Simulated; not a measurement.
# Fr³⁺ in [Hg] 6p4: an all-electron calculation

Aim: the levels, the sizes of the orbitals and the parts of the energy of the francium ion Fr3+.

Program: a radial shooting solver on a logarithmic mesh, Libxc functionals. Level of theory: Dirac Kohn-Sham, PBE, spin-unpolarised, spherical densities, finite nucleus; open shells fill j = l - 1/2 first. These are calculated values, not measurements, unless marked.

**1. Starting point**

```
element            : francium (Z = 87)
charge             : +3
electrons          : 84
configuration      : [Hg] 6p4
nuclear rms radius : 5.6951 fm
```

In the logs a row gives level, spin channel, occupation and eigenvalue; Etot, Ekin, Encl (electron-nucleus), Eh (Hartree) and Exc are energies, all in hartree; err is the last residual, it the number of iterations.

**2. The calculation**

The run's settings:

```text
Z 87
configuration [Hg] 6p4 7s0 5f0 6d0 7p0
relativity Dirac
functional pbe,pbe
spin unpolarised
j_filling energy
nucleus finite rms 5.6951 fm
c 137.035999084
```

Started as:

```
> python run_ks.py task.json out
```

The same process makes all the runs of this session.

What it wrote:

```text
1s1/2   1   2.0000       -3716.40231312
2s1/2   1   2.0000        -680.07602105
2p1/2   1   2.0000        -655.03530441
2p3/2   1   4.0000        -548.14011896
3s1/2   1   2.0000        -168.48768580
3p1/2   1   2.0000        -157.02565378
3p3/2   1   4.0000        -132.77101264
3d3/2   1   4.0000        -114.08448494
3d5/2   1   6.0000        -109.02938662
4s1/2   1   2.0000         -41.51812095
4p1/2   1   2.0000         -36.42761872
4p3/2   1   4.0000         -30.29186825
4d3/2   1   4.0000         -22.03541536
4d5/2   1   6.0000         -20.89353788
4f5/2   1   6.0000         -10.10118076
4f7/2   1   8.0000          -9.82111617
5s1/2   1   2.0000          -9.11093133
5p1/2   1   2.0000          -7.23909311
5p3/2   1   4.0000          -5.92363415
5d3/2   1   4.0000          -3.21383799
5d5/2   1   6.0000          -3.03025955
6s1/2   1   2.0000          -1.98513976
6p1/2   1   2.0000          -1.48813732
6p3/2   1   2.0000          -1.28728842
7s1/2   1   0.0000          -0.69502062
5f5/2   1   0.0000          -0.59622624
5f7/2   1   0.0000          -0.58648189
6d3/2   1   0.0000          -0.71195351
6d5/2   1   0.0000          -0.69278053
7p1/2   1   0.0000          -0.55600675
7p3/2   1   0.0000          -0.50829498
Etot -24316.374837011896
Ekin 28948.423239512344
Encl -61967.76534780493
Eh 9134.96585169984
Exc -431.99858041914337
err 2.001512988021091e-09
it 15
```

Wall time 0.27 s (1 thread of Arm Neoverse N1, shared host); peak memory 0.24 GiB.

Residual by iteration: 2.3e+01, 1.2e+01, 1.1e+00, 6.3e-01, 5.5e-02, 9.5e-04, 9.7e-04, 6.4e-04, 4.6e-05, 2.4e-05, 3.1e-06, 3.0e-07, 2.2e-08, 2.0e-09, 2.0e-09.

**3. Radial structure**

Radial moments (bohr):

| level | occupation | energy (eV) | <r> | outermost maximum (interpolated) | 90 % within | nodes |
| --- | --- | --- | --- | --- | --- | --- |
| 1s1/2 | 2 | -101128 | 0.01481 | 0.00895 | 0.0273 | 0 |
| 2s1/2 | 2 | -18505.8 | 0.06149 | 0.0528 | 0.0969 | 1 |
| 2p1/2 | 2 | -17824.4 | 0.05011 | 0.0382 | 0.0843 | 0 |
| 2p3/2 | 4 | -14915.7 | 0.05967 | 0.0465 | 0.0969 | 0 |
| 3s1/2 | 2 | -4584.8 | 0.1599 | 0.149 | 0.236 | 2 |
| 3p1/2 | 2 | -4272.9 | 0.1506 | 0.138 | 0.227 | 1 |
| 3p3/2 | 4 | -3612.9 | 0.1679 | 0.155 | 0.251 | 1 |
| 3d3/2 | 4 | -3104.4 | 0.1453 | 0.119 | 0.226 | 0 |
| 3d5/2 | 6 | -2966.8 | 0.1505 | 0.124 | 0.233 | 0 |
| 4s1/2 | 2 | -1129.8 | 0.3501 | 0.332 | 0.502 | 3 |
| 4p1/2 | 2 | -991.25 | 0.3495 | 0.329 | 0.507 | 2 |
| 4p3/2 | 4 | -824.28 | 0.3849 | 0.362 | 0.557 | 2 |
| 4d3/2 | 4 | -599.61 | 0.3850 | 0.351 | 0.572 | 1 |
| 4d5/2 | 6 | -568.54 | 0.3959 | 0.361 | 0.587 | 1 |
| 4f5/2 | 6 | -274.87 | 0.3944 | 0.312 | 0.618 | 0 |
| 4f7/2 | 8 | -267.25 | 0.4001 | 0.317 | 0.626 | 0 |
| 5s1/2 | 2 | -247.92 | 0.7507 | 0.705 | 1.06 | 4 |
| 5p1/2 | 2 | -196.99 | 0.7890 | 0.731 | 1.13 | 3 |
| 5p3/2 | 4 | -161.19 | 0.8712 | 0.804 | 1.25 | 3 |
| 5d3/2 | 4 | -87.453 | 1.013 | 0.893 | 1.49 | 2 |
| 5d5/2 | 6 | -82.458 | 1.045 | 0.919 | 1.54 | 2 |
| 6s1/2 | 2 | -54.018 | 1.714 | 1.56 | 2.44 | 5 |
| 6p1/2 | 2 | -40.494 | 1.931 | 1.73 | 2.77 | 4 |
| 6p3/2 | 2 | -35.029 | 2.142 | 1.93 | 3.07 | 4 |
| 6d3/2 | 0 | -19.373 | 2.935 | 2.57 | 4.27 | 3 |
| 7s1/2 | 0 | -18.912 | 3.703 | 3.51 | 5.18 | 6 |
| 6d5/2 | 0 | -18.852 | 3.011 | 2.65 | 4.37 | 3 |
| 5f5/2 | 0 | -16.224 | 2.152 | 1.53 | 3.54 | 1 |
| 5f7/2 | 0 | -15.959 | 2.198 | 1.57 | 3.61 | 1 |
| 7p1/2 | 0 | -15.130 | 4.215 | 4.00 | 5.91 | 5 |

The radial density on a logarithmic grid:

| r (bohr) | 4πr²ρ (e/bohr) |
| --- | --- |
| 0.000676 | 9.825 |
| 0.00108 | 19.10 |
| 0.00172 | 35.10 |
| 0.00276 | 60.79 |
| 0.00443 | 94.40 |
| 0.00710 | 124.0 |
| 0.0114 | 129.6 |
| 0.0183 | 116.0 |
| 0.0293 | 135.3 |
| 0.0469 | 165.8 |
| 0.0752 | 134.0 |
| 0.121 | 158.0 |
| 0.192 | 106.5 |
| 0.308 | 110.3 |
| 0.493 | 56.74 |
| 0.790 | 30.48 |
| 1.27 | 12.32 |
| 2.03 | 4.268 |
| 3.26 | 0.4983 |

Slater integrals of the outer shells (eV):

| integral | shells | value |
| --- | --- | --- |
| F0 | 6p3/2, 6p3/2 | 11.428 |
| F2 | 6p3/2, 6p3/2 | 6.294 |
| F0 | 6p3/2, 6p1/2 | 11.985 |
| F2 | 6p3/2, 6p1/2 | 6.506 |
| G0 | 6p3/2, 6p1/2 | 11.431 |
| G2 | 6p3/2, 6p1/2 | 6.336 |
| F0 | 6p3/2, 6s1/2 | 12.541 |
| G1 | 6p3/2, 6s1/2 | 7.584 |
| F0 | 6p3/2, 5d5/2 | 13.923 |
| F2 | 6p3/2, 5d5/2 | 4.590 |

X-ray form factor f at sin θ/λ (1/Å): 0.05: 83.11, 0.15: 77.10, 0.25: 69.02, 0.4: 58.27, 0.6: 47.27, 1: 32.90, 1.5: 22.13.

**4. What came out**

```
                        quantity                   value
                    total energy     -24316.3748 hartree
exchange-correlation share of it                  1.78 %
                            −T/E                  1.1905
          highest occupied level       6p3/2, -35.029 eV
    most extended occupied level  6p3/2, <r> = 2.14 bohr
 radius at density 0.001 e/bohr³               3.74 bohr
    maxima of the radial density                       4
         ionisation energy, NIST          39 (theory) eV
```

What this shows: The radial density shows 4 maxima for 6 occupied principal shells; where shells overlap, one shows as a shoulder or not at all. Relativity lifts −T/E to 1.190. The top level binds by 35.029 eV, 90 % of the NIST ionisation energy of 39 eV; the potential of a semilocal functional falls off too fast, so its top eigenvalue is too shallow. Spin polarisation and multiplet splitting are left out.
